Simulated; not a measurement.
# Rh (Rhodium) (111): surface energy and levels

The task, for Rh (Rhodium): cut the (111) surface, relax it and get its surface energy and levels.

The COD entry's cell or inner coordinates are ideal or old and differ from later refinements, so a difference from it is no clean test against experiment.

Computed with an electronic-structure code (DFT r2SCAN, scalar-relativistic, plane waves, PAW, unless a step's input says otherwise).

1 further run of the same task is left out (set aside as unsound or not needed).

## Step 1: The system as given

Symmetry: Fm-3m, No. 225, cubic system. Conventional cell: a = 3.800 Å, b = 3.800 Å, c = 3.800 Å, α = 90.00°, β = 90.00°, γ = 90.00°. Rh (site symmetry m-3m) is surrounded by 12 Rh at 2.69 Å.

Structure file:

```
CELL_PARAMETERS angstrom
0.00000 1.89995 1.89995
1.89995 0.00000 1.89995
1.89995 1.89995 0.00000
ATOMIC_POSITIONS crystal
Rh 0.00000 0.00000 0.00000
```

It is the result of an earlier relaxation at this level (volume 13.72 Å³/atom; gap on the mesh: none (metal)).

## Step 2: Bulk reference on the slab's mesh

Input file input.yaml:

```yaml
crystal:
  lattice:
    - [2.6869385152, 0.0, 0.0]
    - [-1.3434692576, 2.3269570125, 0.0]
    - [1.3434692576, 0.7756523375, 2.1938761108]
  atoms:
    - { symbol: Rh, position: [0.0, 0.0, 0.0] }
basis:
  ecutwfc: 500
kpoints:
  mp_grid: { grid: [15, 15, 16] }
hamiltonian:
  xc: r2scan
scf:
  occupations: { method: gaussian, width: 0.1 }
output:
  forces: true
  stress: true
  eigenvalues: true
```

Launch:

```sh
$ dft run input.yaml --threads 2 --pin off --max-ram 5120MiB --backend cpu --events-out ev --progress --plain --runs-dir out
```

Output, shortened:

```text
Warning: crystal.symmetry: narrowed to the stabiliser of the k-point mesh — unitary ops 48 → 4; excluded 44 operations that carry a point of the 15×15×16 mesh (shift [0, 0, 0]) off the mesh (the run samples exactly the mesh kpoints.mp_grid names, as under crystal.symmetry.detect: false, [...]
Warning: RAYON_NUM_THREADS=2 ignored (pool sized by the plan → 2); use --threads N
[...]
Pseudopotentials: kind: paw
Pseudopotential: Rh, paw, valence charge 17, recommended cutoff 500 eV (meta_gga), Rh.paw
Functional definition: r2SCAN
[...]
Crystal: 1 atoms, lattice volume = 13.717 Å³
Basis set: ecut = 500 eV, 331 PW (Γ), exchange–correlation on 80×80×80 points (64 copies of the dense FFT grid, shifted against one another)
Bands: 13, of which v1, the nominal top of the filled ones, is band 9 counted from 1 (8 counted from 0)
Symmetry: 4 space group operations
k-points: 968 of 3600
[...]
SCF iter   1: F=—  HF=-6415.264520 eV  |F-HF|=—  |Δ(HF+E_count)|=         —  Δρ=1.03e-2  dr2=3.84e-3  dr2_τ=9.91e-3  ethr=1.77e-3  ⟨swp⟩=5.3  Hψ=71715  notcnv=0
[...]
SCF iter   6: F=-6415.276010 eV  HF=-6415.276010 eV  |F-HF|=5.17e-10  |Δ(HF+E_count)|=   7.40e-7  Δρ=1.85e-5  dr2=1.39e-8  dr2_τ=5.44e-9  ethr=5.88e-10  ⟨swp⟩=6.0  Hψ=59543  notcnv=0
[...]
SCF converged after 6 iterations
Free energy (F): -6415.276010 eV
[...]
E sigma→0 (E₀):  -6415.272603 eV
Entropy (-TS):   -0.006814 eV (-6.814 meV/atom)
Fermi energy:    22.276077 eV
[...]
--- Forces (eV/Å), atoms counted from 1 ---
  atom   1  Rh     0.00000000     0.00000000     0.00000000
[...]
--- Stress (GPa, compression-positive) ---
       -0.074691       0.031185      -0.038291
        0.031185      -0.110700      -0.022107
       -0.038291      -0.022108       0.196999
  P = ⅓ Tr σ = 0.0039 GPa (0.039 kbar)
--- Band table (eV; the first three rows and the last of 968) ---
  k-point 0: bands = ["-58.8836", "-25.5203", "-25.5182", "-25.5134", "14.1051", "19.0871", "19.0883", "19.0918", "21.1894", "21.1898", "38.7471", "44.3940", "44.3966"]
[...]
```

Run time: 8.3 s. Hardware: 2 threads of Arm Neoverse V2, shared host; peak memory 0.49 GiB.

Bulk reference and slab share their plane, in-plane mesh and smearing. Its energy with the smearing taken to zero: -6415.2726 eV/atom.

## Step 3: The (111) slab

Miller indices refer to the conventional cell of the relaxed bulk, Fm-3m (No. 225): a = 3.800 Å, b = 3.800 Å, c = 3.800 Å, α = 90.00°, β = 90.00°, γ = 90.00°.

Cut from the relaxed bulk: a (111) slab, 11.0 Å thick as cut, with 15 Å of vacuum; its outer planes are Rh (top) and Rh (bottom).

The slab as cut. Its planes from the bottom up:

```
plane  atoms per cell  height over the lowest (Å)
    1              Rh                        0.00
    2              Rh                        2.19
    3              Rh                        4.39
    4              Rh                        6.58
    5              Rh                        8.78
    6              Rh                       10.97
```

## Step 4: The slab as cut, atoms at the bulk's places

The cell repeats along c, and a dipole correction in the vacuum removes the field between the copies.

Input file input.yaml:

```yaml
crystal:
  lattice:
    - [2.6869385152, 0.0, 0.0]
    - [-1.3434692576, 2.3269570125, 0.0]
    - [0.0, 0.0, 25.9693805539]
  atoms:
    - { symbol: Rh, position: [0.6666666667, 0.3333333333, 0.2888016518] }
    - { symbol: Rh, position: [0.3333333333, 0.6666666667, 0.3732809911] }
    - { symbol: Rh, position: [0.0, 0.0, 0.4577603304] }
    - { symbol: Rh, position: [0.6666666667, 0.3333333333, 0.5422396696] }
    - { symbol: Rh, position: [0.3333333333, 0.6666666667, 0.6267190089] }
    - { symbol: Rh, position: [0.0, 0.0, 0.7111983482] }
basis:
  ecutwfc: 500
kpoints:
  mp_grid: { grid: [15, 15, 1] }
hamiltonian:
  xc: r2scan
scf:
  occupations: { method: gaussian, width: 0.1 }
output:
  forces: true
  stress: true
  eigenvalues: true
  write_density: true
  write_potential: true
  elf: true
  volumetric_format: npy
efield:
  axis: 3
  dipole_correction: true
```

Launch:

```sh
$ dft run input.yaml --threads 2 --pin off --max-ram 5120MiB --backend cpu --events-out ev --progress --plain --runs-dir out
```

Output:

```text
Warning: RAYON_NUM_THREADS=2 ignored (pool sized by the plan → 2); use --threads N
Engine: dft, aarch64-unknown-linux-gnu
[... 3 set-up lines as earlier in the session ...]
  parameter k0 = 0.174
  parameter k1 = 0.065
  parameter a1 = 4.9479
  exchange = r2scan_x(k0 = k0, k1 = k1, a1 = a1)
  correlation = r2scan_c
Crystal: 6 atoms, lattice volume = 162.371 Å³
Basis set: ecut = 500 eV, 4079 PW (Γ), exchange–correlation on 80×80×768 points (64 copies of the dense FFT grid, shifted against one another)
Bands: 62, of which v1, the nominal top of the filled ones, is band 51 counted from 1 (50 counted from 0)
Symmetry: 6 space group operations
k-points: 27 of 225 (time reversal used)
Non-local potential: Rh, projectors of the file, l = 0: 3, l = 1: 2, l = 2: 2, l = 3: 1
PAW form: soft (Blöchl's): semilocal exchange-correlation on the pseudo side does not see the compensation charge
PAW frozen core: Rh, regenerated for the run's functional (the file was generated under x = pbe(κ = 0.804, μ = 0.2195149727645171), c = pbe(β = 0.06672455060314922))
PAW one-centre angular grid: Rh, 590 points (default); XC on 160 Gauss nodes
Initial density: superposition of atomic densities (neutral atoms: chi_scale 0, normalization atom), corrected by the library's trained network
Initial wavefunctions: pseudopotential atomic-orbital guess
Functional: x = r2scan, c = r2scan; τ floored in thin density (d = 2e-4 eV/Å³)
SCF iter   1: F=—  HF=-38489.816643 eV  |F-HF|=—  |Δ(HF+E_count)|=         —  Δρ=9.59e-3  dr2=1.73e-1  dr2_τ=5.81e-2  ethr=1.77e-3  p=0.000 e·Å  D=2.09e-13 V/Å  ΔV_dip=-0.00 eV  dr2_dipole=2.71e-6  V_vac-E_F(+/−)=5.21/5.21 eV  ⟨swp⟩=7.8  Hψ=7569  notcnv=0  defer=14
efield: sawtooth ramp at fractional position 0.9500 (placed from the atoms, in the widest stretch of the axis that holds none; the zero of the levels goes with the place), width 0.1000; the density the first Hamiltonian is built on has a dipole p = 0.000 e·Å; the dipole correction subtracts the counter field D = 2.09e-13 V/Å, which shifts the + side's vacuum level by -0.00 eV against the − side's; the planar-averaged density in the ramp window peaks in size at 2.2e-4 e/Å³
preconditioner: auto → LDOS  [metal: Δε(μ)=0.016 eV  Ē_g=6.336 eV  σ=0.100 eV  W_gap=0.09  n_scr=20 (ndim 8)  ℏωp=21.4 eV  f_vac=0.451  D(μ)=7.92/eV (n_scr^D=90)  β→1.0]
SCF iter   2: F=—  HF=-38489.875584 eV  |F-HF|=—  |Δ(HF+E_count)|=   5.89e-2  Δρ=2.31e-3  dr2=1.80e-2  dr2_τ=1.77e-3  ethr=1.70e-4  p=0.000 e·Å  D=9.30e-5 V/Å  ΔV_dip=-0.00 eV  dr2_dipole=2.62e-7  V_vac-E_F(+/−)=5.18/5.19 eV  ⟨swp⟩=2.1  Hψ=2962  notcnv=0  defer=58
SCF iter   3: F=—  HF=-38489.878362 eV  |F-HF|=—  |Δ(HF+E_count)|=   2.78e-3  Δρ=1.44e-3  dr2=4.74e-3  dr2_τ=1.39e-4  ethr=1.77e-5  p=-0.000 e·Å  D=-1.13e-4 V/Å  ΔV_dip=0.00 eV  dr2_dipole=4.60e-6  V_vac-E_F(+/−)=5.21/5.20 eV  ⟨swp⟩=2.0  Hψ=2480  notcnv=0  defer=58
SCF iter   4: F=—  HF=-38489.877627 eV  |F-HF|=—  |Δ(HF+E_count)|=   7.36e-4  Δρ=4.24e-4  dr2=5.96e-4  dr2_τ=4.43e-5  ethr=4.64e-6  p=0.000 e·Å  D=2.69e-5 V/Å  ΔV_dip=-0.00 eV  dr2_dipole=3.87e-7  V_vac-E_F(+/−)=5.16/5.16 eV  ⟨swp⟩=2.7  Hψ=2829  notcnv=0  defer=58
SCF iter   5: F=—  HF=-38489.877626 eV  |F-HF|=—  |Δ(HF+E_count)|=   2.14e-7  Δρ=1.67e-4  dr2=3.45e-5  dr2_τ=3.54e-6  ethr=5.85e-7  p=-0.000 e·Å  D=-4.81e-6 V/Å  ΔV_dip=0.00 eV  dr2_dipole=6.70e-8  V_vac-E_F(+/−)=5.16/5.16 eV  ⟨swp⟩=2.5  Hψ=2533  notcnv=0  defer=58
SCF iter   6: F=—  HF=-38489.878013 eV  |F-HF|=—  |Δ(HF+E_count)|=   3.87e-4  Δρ=5.51e-5  dr2=8.24e-6  dr2_τ=5.64e-7  ethr=3.38e-8  p=-0.000 e·Å  D=-1.21e-6 V/Å  ΔV_dip=0.00 eV  dr2_dipole=3.80e-8  V_vac-E_F(+/−)=5.15/5.15 eV  ⟨swp⟩=2.9  Hψ=3258  notcnv=0  defer=58
SCF iter   7: F=—  HF=-38489.878015 eV  |F-HF|=—  |Δ(HF+E_count)|=   1.95e-6  Δρ=2.30e-5  dr2=1.38e-6  dr2_τ=6.13e-8  ethr=8.08e-9  p=0.000 e·Å  D=4.64e-7 V/Å  ΔV_dip=-0.00 eV  dr2_dipole=1.52e-10  V_vac-E_F(+/−)=5.15/5.15 eV  ⟨swp⟩=2.3  Hψ=2442  notcnv=0  defer=58
SCF iter   8: F=—  HF=-38489.878015 eV  |F-HF|=—  |Δ(HF+E_count)|=   9.19e-8  Δρ=8.43e-6  dr2=1.88e-7  dr2_τ=9.52e-9  ethr=1.35e-9  p=0.000 e·Å  D=1.61e-7 V/Å  ΔV_dip=-0.00 eV  dr2_dipole=2.14e-11  V_vac-E_F(+/−)=5.15/5.15 eV  ⟨swp⟩=2.2  Hψ=2520  notcnv=0  defer=58
SCF iter   9: F=-38489.878015 eV  HF=-38489.878015 eV  |F-HF|=1.91e-8  |Δ(HF+E_count)|=   4.80e-8  Δρ=4.30e-6  dr2=2.19e-8  dr2_τ=1.48e-9  ethr=9.80e-11  p=0.000 e·Å  D=1.23e-7 V/Å  ΔV_dip=-0.00 eV  dr2_dipole=1.21e-10  V_vac-E_F(+/−)=5.15/5.15 eV  ⟨swp⟩=19.5  Hψ=14154  notcnv=0
SCF 1 converged in 9 iterations: F = -38489.878015 eV  dr2 = 2.19e-8
WARN: The output density's exchange-correlation potential varies sharply where the density is thin. Do not read a vacuum level from v_tot or v_xc, or from such a field of the output density. On a cell that repeats whose density bears no net charge and no dipole along the vacuum's axis use v_es (v_loc + v_h of the components); under efield.dipole_correction with no amplitude use v_es + v_field, which holds any external_charges[].barrier, or the levels of the report's work_function block, which leave it out; under a non-zero efield.amplitude the vacuum is tilted and has no level; on a cell that repeats and bears such a dipole with no correction it is tilted too, and efield.dipole_correction with no amplitude gives each side of its ramp a level where efield: is served; in a cell that repeats whose density bears a net charge (total_charge, or a fill off its count) it is curved and has none; of a slab under crystal.periodic whose density bears no net charge use v_es, which has a level on each side, short of where the two are joined; of another it falls or rises all the way out and has none; of a slab beside external_charges read slab_vacuum_level instead, which it has where they leave it neutral. The grid or the basis barely resolves most such structure, and the values can differ between equally converged runs; as a rule a tighter scf.convergence.dr2_threshold does not remove it. Where the density itself ripples (under the LDA too) a higher basis.ecutwfc lessens it. The files hold the spikes' plane waves up to the density's cutoff. Files: v_tot_of_output_density and the like, and their columns of v_z.tsv (output.write_potential); v_xc_of_output_density and the like, and their columns of v_comp_z.tsv (output.write_potential_components). Measured: with its Gaussian average of σ = 0.25 Å subtracted twice, the exchange-correlation potential is over 0.1 eV at 1028 of the grid points where the equally averaged density (valence and model cores) is under 1e-3 e/Å³, and 0.669 eV at the most among them, at an averaged density of 1.5e-8 e/Å³. The input density's (outcome.potential() and, of a run that writes arrays, v_tot and v_xc) is over 0.1 eV, so measured, at 276 points of its own thin density, 0.519 eV at the most. See output.write_potential in the manual, Limitations
SCF converged after 9 iterations
Free energy (F): -38489.878015 eV
Harris-Foulkes:  -38489.878015 eV  (|F-HF|=1.91e-8)
Internal energy: -38489.837497 eV  (E = F + TS)
E sigma→0 (E₀):  -38489.857756 eV
Entropy (-TS):   -0.040518 eV (-6.753 meV/atom)
Fermi energy:    8.758658 eV
Dipole field:    D = 0.000017 V/Å  (p = 0.000015 e·Å, saw-weighted, corrected)
Work function:   Φ+ = 5.1478 eV   Φ− = 5.1482 eV
Levels:          The Fermi level and band energies are counted from a zero that moves with the ramp; work functions are not
--- Per-component energies (eV) ---
  E_band       = -1969.423826
  E_kinetic    = 3434.977670
  E_local      = -171009.172660  (includes V_loc(G=0)·N_el)
  E_nonlocal   = 2135.376839
  E_hartree    = 83436.045466
  E_xc         = -1297.421932
  E_vxc        = -1880.007722  (∫ρ·V_xc dr)
  E_paw        = -21626.414358  (= ΣΔE_a)
  E_vpaw       = -1650.208155  (= ΣTr[D̂ρ^β])
  E_aug_tail   = 0.004088  (compensation charges beyond the density's cutoff)
  E_vtau       = 127.497557  (kinetic-family band-sum trace: ∫τ·v_τ [+ j·A + Jᵃ·Aᵃ] dr)
  E_efield     = 0.000000  (sawtooth field / dipole correction)
  E_vefield    = 0.000000  (∫n·V_field dr)
  E_ewald      = 66438.987146
  E_core_change = -2.219757  (= ΣΔE_core)
  E_smearing   = -0.040518  (= −TS)
  E_closure    = 0.000000  (closes the sum)
  Σ components = -38489.878015   (vs F -38489.878015, Δ=0.00e0)
--- Forces (eV/Å), atoms counted from 1 ---
  atom   1  Rh     0.00000000    -0.00000000     0.33858355
  atom   2  Rh    -0.00000000     0.00000000    -0.19189553
  atom   3  Rh    -0.00000000    -0.00000000    -0.26762875
  atom   4  Rh     0.00000000     0.00000000     0.26762842
  atom   5  Rh     0.00000000    -0.00000000     0.19190135
  atom   6  Rh    -0.00000000     0.00000000    -0.33858825
  max |Σ_I F_I| component: 7.78e-7 eV/Å
--- Stress (GPa, compression-positive) ---
       -3.012047      -0.000000      -0.000000
        0.000000      -3.012047      -0.000000
       -0.000000      -0.000000      -1.839715
  P = ⅓ Tr σ = -2.6213 GPa (-26.213 kbar)
--- Band table (eV; the first three rows and the last of 27) ---
  k-point 0: bands = ["-72.4015", "-72.3850", "-72.3394", "-72.2936", "-71.8675", "-71.8675", "-39.7684", "-39.6075", "-39.3773", "-39.1511", "-39.1446", "-39.1446", "-39.1335", "-39.1335", "-39.0889", "-39.0889", "-39.0461", "-39.0461", "-38.7815", "-38.7775", "-38.6795", "-38.6795", "-38.6795", "-38.6795", "0.8579", "1.5721", "2.3592", "2.4818", "2.8669", "2.9453", "5.4247", "5.4325", "5.5296", "5.5296", "5.6629", "5.6629", "5.7043", "5.7435", "5.7435", "5.8614", "5.8614", "6.2299", "6.2299", "6.2763", "6.2763", "6.3975", "7.6378", "7.6378", "7.6840", "7.6840", "7.7996", "7.9744", "7.9744", "8.4864", "8.4864", "8.9918", "8.9918", "9.2702", "9.2702", "9.3541", "9.8734", "13.8578"]
  k-point 1: bands = ["-72.3970", "-72.3811", "-72.3361", "-72.2910", "-71.8640", "-71.8640", "-39.7590", "-39.6026", "-39.3798", "-39.1809", "-39.1611", "-39.1523", "-39.1496", "-39.1404", "-39.1030", "-39.0949", "-39.0715", "-39.0509", "-38.7790", "-38.7759", "-38.7049", "-38.7048", "-38.6856", "-38.6856", "1.0213", "1.7301", "2.5146", "2.6188", "3.0101", "3.0978", "5.2478", "5.2969", "5.4176", "5.5934", "5.6473", "5.6641", "5.7146", "5.7486", "5.8552", "5.9341", "5.9717", "6.1091", "6.1666", "6.3327", "6.3531", "6.3892", "7.2640", "7.4592", "7.4619", "7.7296", "7.7379", "7.9931", "8.0946", "8.3480", "8.4906", "8.4930", "8.9974", "9.1735", "9.2811", "10.1950", "10.8377", "13.9900"]
  k-point 2: bands = ["-72.3844", "-72.3699", "-72.3267", "-72.2836", "-71.8541", "-71.8541", "-39.7323", "-39.5903", "-39.3935", "-39.2564", "-39.2268", "-39.2000", "-39.1738", "-39.1597", "-39.1401", "-39.1202", "-39.1117", "-39.0645", "-38.7841", "-38.7839", "-38.7653", "-38.7636", "-38.7030", "-38.7030", "1.4812", "2.1618", "2.9178", "2.9895", "3.3841", "3.5036", "4.8343", "5.0559", "5.1174", "5.3064", "5.3987", "5.6990", "5.8670", "5.9484", "5.9881", "6.0035", "6.1284", "6.1889", "6.2314", "6.2751", "6.5934", "6.6014", "6.7114", "7.2042", "7.2831", "7.4384", "7.6679", "7.6992", "8.0079", "8.0288", "8.4958", "8.8193", "9.0100", "9.3097", "9.9997", "11.2635", "12.1501", "14.3888"]
  k-point 26: bands = ["-72.2781", "-72.2781", "-72.2440", "-72.2440", "-71.7759", "-71.7759", "-39.6302", "-39.6302", "-39.6113", "-39.5767", "-39.5767", "-39.5297", "-39.4875", "-39.4875", "-39.3489", "-39.3161", "-39.2507", "-39.2507", "-39.0893", "-39.0893", "-39.0548", "-39.0537", "-38.7344", "-38.7344", "3.6660", "3.6660", "3.6731", "4.0496", "4.0496", "4.2161", "4.4386", "4.4745", "4.4745", "4.8610", "4.8610", "5.5174", "5.5174", "5.6219", "5.8184", "6.2528", "6.2529", "6.2837", "6.2837", "7.2820", "7.2820", "7.3343", "7.6303", "7.6303", "8.7050", "8.7050", "8.8936", "9.0730", "9.0730", "9.1404", "15.9609", "16.0073", "16.0073", "16.4368", "16.4368", "16.8940", "17.0931", "18.0757"]
```

Wall time 36 s (2 threads of Arm Neoverse V2, shared host); peak memory 0.76 GiB.

This gives work function 5.15 eV.

Plane-averaged electrostatic potential energy of an electron across the slab, counted from the Fermi level:

z (Å), V (eV) and a bar:
```
     1.62       5.15 ##############################
     2.16       5.15 ##############################
     2.43       5.15 ##############################
     2.98       5.15 ##############################
     3.52       5.15 ##############################
     4.06       5.14 ##############################
     4.33       5.14 ##############################
     4.87       5.09 ##############################
     5.41       4.91 ##############################
     5.68       4.67 ##############################
     6.22       3.09 ############################
     6.76      -5.26 ####################
     7.30     -23.85 ##
     7.57     -25.63 #
     8.12      -9.87 ################
     8.66      -0.60 ########################
     8.93      -5.06 ####################
     9.47     -23.57 ##
    10.01     -21.20 #####
    10.55      -2.92 ######################
    10.82      -0.71 ########################
    11.36     -13.68 ############
    11.90     -26.16 
    12.17     -22.02 ####
    12.71      -3.59 ######################
    13.26      -3.59 ######################
    13.80     -22.02 ####
    14.07     -26.16 
    14.61     -13.68 ############
    15.15      -0.71 ########################
    15.42      -2.92 ######################
    15.96     -21.21 #####
    16.50     -23.57 ##
    17.04      -5.07 ####################
    17.31      -0.60 ########################
    17.85      -9.87 ################
    18.39     -25.64 #
    18.67     -23.85 ##
    19.21      -5.26 ####################
    19.75       3.09 ############################
    20.29       4.67 ##############################
    20.56       4.91 ##############################
    21.10       5.09 ##############################
    21.64       5.14 ##############################
    21.91       5.14 ##############################
    22.45       5.15 ##############################
    22.99       5.15 ##############################
    23.53       5.15 ##############################
    23.81       5.15 ##############################
    24.35       5.15 ##############################
```

Density in a lattice plane of the grid's cell (edges 2.69 and 25.97 Å, at 0.000 of the third edge), which holds Rh.

Values in e/Å³, 12 rows by 6 columns:
```
0.00 0.00 0.00 0.00 0.00 0.00
0.00 0.00 0.00 0.00 0.00 0.00
0.65 0.40 0.17 0.12 0.17 0.40
0.46 0.39 0.31 0.29 0.31 0.39
0.16 0.20 0.30 0.38 0.30 0.20
0.48 0.40 0.30 0.27 0.30 0.40
0.57 0.44 0.31 0.27 0.31 0.45
0.16 0.20 0.31 0.38 0.31 0.20
0.10 0.12 0.17 0.21 0.17 0.12
0.00 0.00 0.00 0.00 0.00 0.00
0.00 0.00 0.00 0.00 0.00 0.00
0.00 0.00 0.00 0.00 0.00 0.00
```
Columns run along the first of these edges and rows up along the second, over one cell in 6 and 12 even steps from the bottom left corner. Atoms in the plane (fractional): Rh at (0.00, 0.46), Rh at (0.00, 0.71).

ELF in the same plane.

Values, 12 rows by 6 columns:
```
0.00 0.00 0.00 0.00 0.00 0.00
0.00 0.00 0.01 0.01 0.01 0.00
0.26 0.22 0.20 0.25 0.20 0.22
0.24 0.25 0.23 0.21 0.23 0.25
0.17 0.19 0.24 0.27 0.24 0.19
0.20 0.22 0.24 0.22 0.24 0.22
0.21 0.23 0.24 0.22 0.24 0.23
0.17 0.19 0.23 0.26 0.23 0.19
0.28 0.23 0.20 0.20 0.20 0.23
0.01 0.01 0.01 0.01 0.01 0.01
0.00 0.00 0.00 0.00 0.00 0.00
0.00 0.00 0.00 0.00 0.00 0.00
```
Columns run along the first of these edges and rows up along the second, over one cell in 6 and 12 even steps from the bottom left corner. Atoms in the plane (fractional): Rh at (0.00, 0.46), Rh at (0.00, 0.71).

Both are smooth fields of the valence electrons: close to the nuclei they are not physical.

(Part 1 of 2 ends here.)
